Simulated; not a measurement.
# TiCH₂+ (sextet): inputs that go wrong at a displaced geometry (v2)

3 inputs are run for TiCH₂+ (sextet) as typed; the log has to tell whether the result can be used and what must change.

Method: the settings change from run to run; program: unnamed code, Gaussian basis.

16 further runs of the same task are left out: 7 that didn't finish, 9 set aside as unsound or not needed.

## (1) What is computed

The geometry is a PBE0/def2-TZVP stationary point (not a proven minimum) with its atoms shifted at random (size 0.100 Å).

4 atoms, charge 1, spin multiplicity 6.

Atoms are counted from 1 here; the program's logs count them from 0.

Bond lengths: Ti1–C2 2.427 Å, C2–H3 1.042 Å, C2–H4 1.143 Å. Angles: Ti1–C2–H3 106.7°, Ti1–C2–H4 103.7°, H3–C2–H4 147.2°.

As a file:

```xyz
4

Ti    0.0262    0.0001    0.5587
C    -0.0717    0.0084   -1.8663
H    -0.2354    0.9958   -2.1563
H    -0.1523   -1.0991   -2.1381
```

## (2) Attempt 1

in.yaml

```yaml
crystal:
  periodic: [false, false, false]
  atoms:
    - {symbol: Ti, position_ang: [0.026162, 0.000058, 0.558726]}
    - {symbol: C, position_ang: [-0.071726, 0.008432, -1.866342]}
    - {symbol: H, position_ang: [-0.235429, 0.995809, -2.156299]}
    - {symbol: H, position_ang: [-0.152320, -1.099062, -2.138085]}
basis:
  gaussian: {orbitals: STO-3G}
total_charge: 1
magnetization: {spin_polarized: false, initial_magnetization: 5}
correlation: {active_space: {ras: {orbitals: [12, 5, 8], electrons: 26, max_holes: 2, max_particles: 2}, fixed_orbitals: true}}
scf: {lower_state_search: off}
```

The run is started by

```console
> dft run in.yaml --threads 1 --pin off --events-out ev --progress --plain --max-ram 2393MiB
```

Log:

```text
Functional definition: HF
  name "HF"
  cite "Fock, Z. Phys. 61, 126 (1930) doi:10.1007/BF01340294"
  parent pbe
  exchange = exact_x
  correlation = 0
these checks for a lower state are left out or cut short: stability, starts, cluster_reference, orbital_swaps, neighbouring_geometries, increment
330 factors; integrals over basis functions are off by at most 1.5e-4 eV
mean field evaluation 1: about -23887.1003 eV, gradient 1.0e1 eV
mean field evaluation 2: about -23887.1275 eV, gradient 1.0e1 eV
mean field evaluation 4: about -23888.0785 eV, gradient 1.3e0 eV
mean field evaluation 8: about -23888.3386 eV, gradient 2.8e-1 eV
mean field evaluation 16: about -23888.3516 eV, gradient 1.3e-5 eV
mean field -23888.35155566 eV, -877.8807275641 hartree, gradient 2.7e-6 eV, S^2 8.750000; 0 other end points of the search recorded, 0 dependent functions left out
reference -23888.35155566 eV, -877.8807275641 hartree; 17, 12 occupied and 8, 13 virtual orbitals, 330 factors
Error: 26 electrons in 25 orbitals form no window around the highest filled level of the reference
```

Wall time 0.18 s (1 thread of Arm Neoverse V2, shared host).

Diagnosis: The run stopped with an error. The electron count of the restricted space is wrong. To mend it, count the correlated electrons again.

## (3) Attempt 2

in.yaml

```yaml
crystal:
  periodic: [false, false, false]
  atoms:
    - {symbol: Ti, position_ang: [0.228274, 0.308432, -1.566342]}
    - {symbol: C, position_ang: [-0.071726, 0.008432, -1.866342]}
    - {symbol: H, position_ang: [-0.235429, 0.995809, -2.156299]}
    - {symbol: H, position_ang: [-0.152320, -1.099062, -2.138085]}
basis:
  gaussian: {orbitals: def2-SVP}
total_charge: 1
magnetization: {spin_polarized: true, initial_magnetization: 5}
correlation: {method: bccd_t, electrons: outside_noble_gas}
scf: {omitted_lower_state_checks: [cluster_reference]}
```

The command is unchanged.

Log, cut to the lines that bear on the results:

```text
Functional definition: HF
  name "HF"
  cite "Fock, Z. Phys. 61, 126 (1930) doi:10.1007/BF01340294"
  parent pbe
[...]
599 factors; integrals over basis functions are off by at most 7.6e-4 eV
[...]
mean field -23759.88391925 eV, -873.1596290046 hartree, gradient 1.2e-6 eV, S^2 8.756720; 0 other end points of the search recorded, 0 dependent functions left out
10 core orbitals not correlated: weight in the atoms' cores, before any rotation towards them, 0.786 or more for the frozen orbitals, at most 0.186 for the correlated occupied ones
reference -23759.88391925 eV, -873.1596290046 hartree; 7, 2 occupied and 38, 43 virtual orbitals, 599 factors
second order -2.64030347 eV of doubles, -0.00000000 eV of singles
cycle   1  -2.91318463 eV  change   -2.7e-1 eV  update   3.3e-2
[...]
cycle   9  -2.99306172 eV  change   -3.7e-7 eV  update   8.0e-6
perturbative correction -0.04292791 eV, -0.0015775717 hartree
Total energy: -23762.91990888 eV, -873.2711995656 hartree
Checks for a lower state left out: cluster_reference
```

It took 1.7 s on 1 thread of Arm Neoverse V2, shared host.

What is wrong: The run converged, which proves nothing about the input. One atom lies on top of another. The shortest distance is 0.52 Å, against 1.04 Å in the geometry of step 1. Its energy belongs to another geometry. Cure: restore its position.

## (4) Attempt 3

in.yaml

```yaml
crystal:
  periodic: [false, false, false]
  atoms:
    - {symbol: Ti, position_ang: [0.026162, 0.000058, 0.558726]}
    - {symbol: C, position_ang: [-0.071726, 0.008432, -1.866342]}
    - {symbol: H, position_ang: [-0.235429, 0.995809, -2.156299]}
    - {symbol: H, position_ang: [-0.152320, -1.099062, -2.138085]}
basis:
  gaussian: {orbitals: def2-SVP, fitting: {mean_field: def2-universal-jkfit}}
total_charge: 1
magnetization: {spin_polarized: false, initial_magnetization: 5}
correlation: {active_space: {ras: {orbitals: [6, 5, 38], electrons: 14, max_holes: 2, max_particles: 2}, fixed_orbitals: true}}
accuracy: high
```

The command is unchanged.

Log:

```text
Functional definition: HF
  name "HF"
  cite "Fock, Z. Phys. 61, 126 (1930) doi:10.1007/BF01340294"
  parent pbe
  exchange = exact_x
  correlation = 0
375 factors; integrals over basis functions are off by at most 2.8e-1 eV
mean field evaluation 1: about -24133.4453 eV, gradient 1.8e1 eV
mean field evaluation 2: about -24135.0013 eV, gradient 6.8e0 eV
mean field evaluation 4: about -24135.2554 eV, gradient 5.2e-1 eV
mean field evaluation 8: about -24135.2351 eV, gradient 2.6e-1 eV
mean field evaluation 16: about -24135.6600 eV, gradient 6.2e-7 eV
mean field evaluation 32: about -24135.6600 eV, gradient 3.4e-3 eV
mean field evaluation 64: about -24135.6538 eV, gradient 4.3e-3 eV
mean field evaluation 96: about -24135.4835 eV, gradient 4.7e0 eV
mean field evaluation 128: about -24135.6125 eV, gradient 1.4e0 eV
mean field evaluation 160: about -24135.2360 eV, gradient 2.1e-2 eV
mean field -24135.66002967 eV, -886.9691463523 hartree, gradient 2.7e-8 eV, S^2 8.750000; 15 other end points of the search recorded, 0 dependent functions left out
reference -24135.66002967 eV, -886.9691463523 hartree; 17, 12 occupied and 38, 43 virtual orbitals, 375 factors
Error: 14 electrons in 49 orbitals form no window around the highest filled level of the reference
```

It took 7 s on 1 thread of Arm Neoverse V2, shared host.

**Diagnosis.** The run stopped with an error. The electron count of the restricted space is wrong. To mend it, count the correlated electrons again.

## (5) How the runs ended

| attempt | level | ended | cause | time |
| --- | --- | --- | --- | --- |
| 1 | CISD/STO-3G | stopped by an error | the electron count of the restricted space is wrong | 0.18 s |
| 2 | BCCD(T) on UHF/def2-SVP | converged | one atom lies on top of another | 1.7 s |
| 3 | CISD/def2-SVP | stopped by an error | the electron count of the restricted space is wrong | 7 s |

2 stopped by an error, 1 converged. The input that converges on a wrong geometry or spin is the dangerous one: no error points at it, so geometry and ⟨S²⟩ have to be checked.
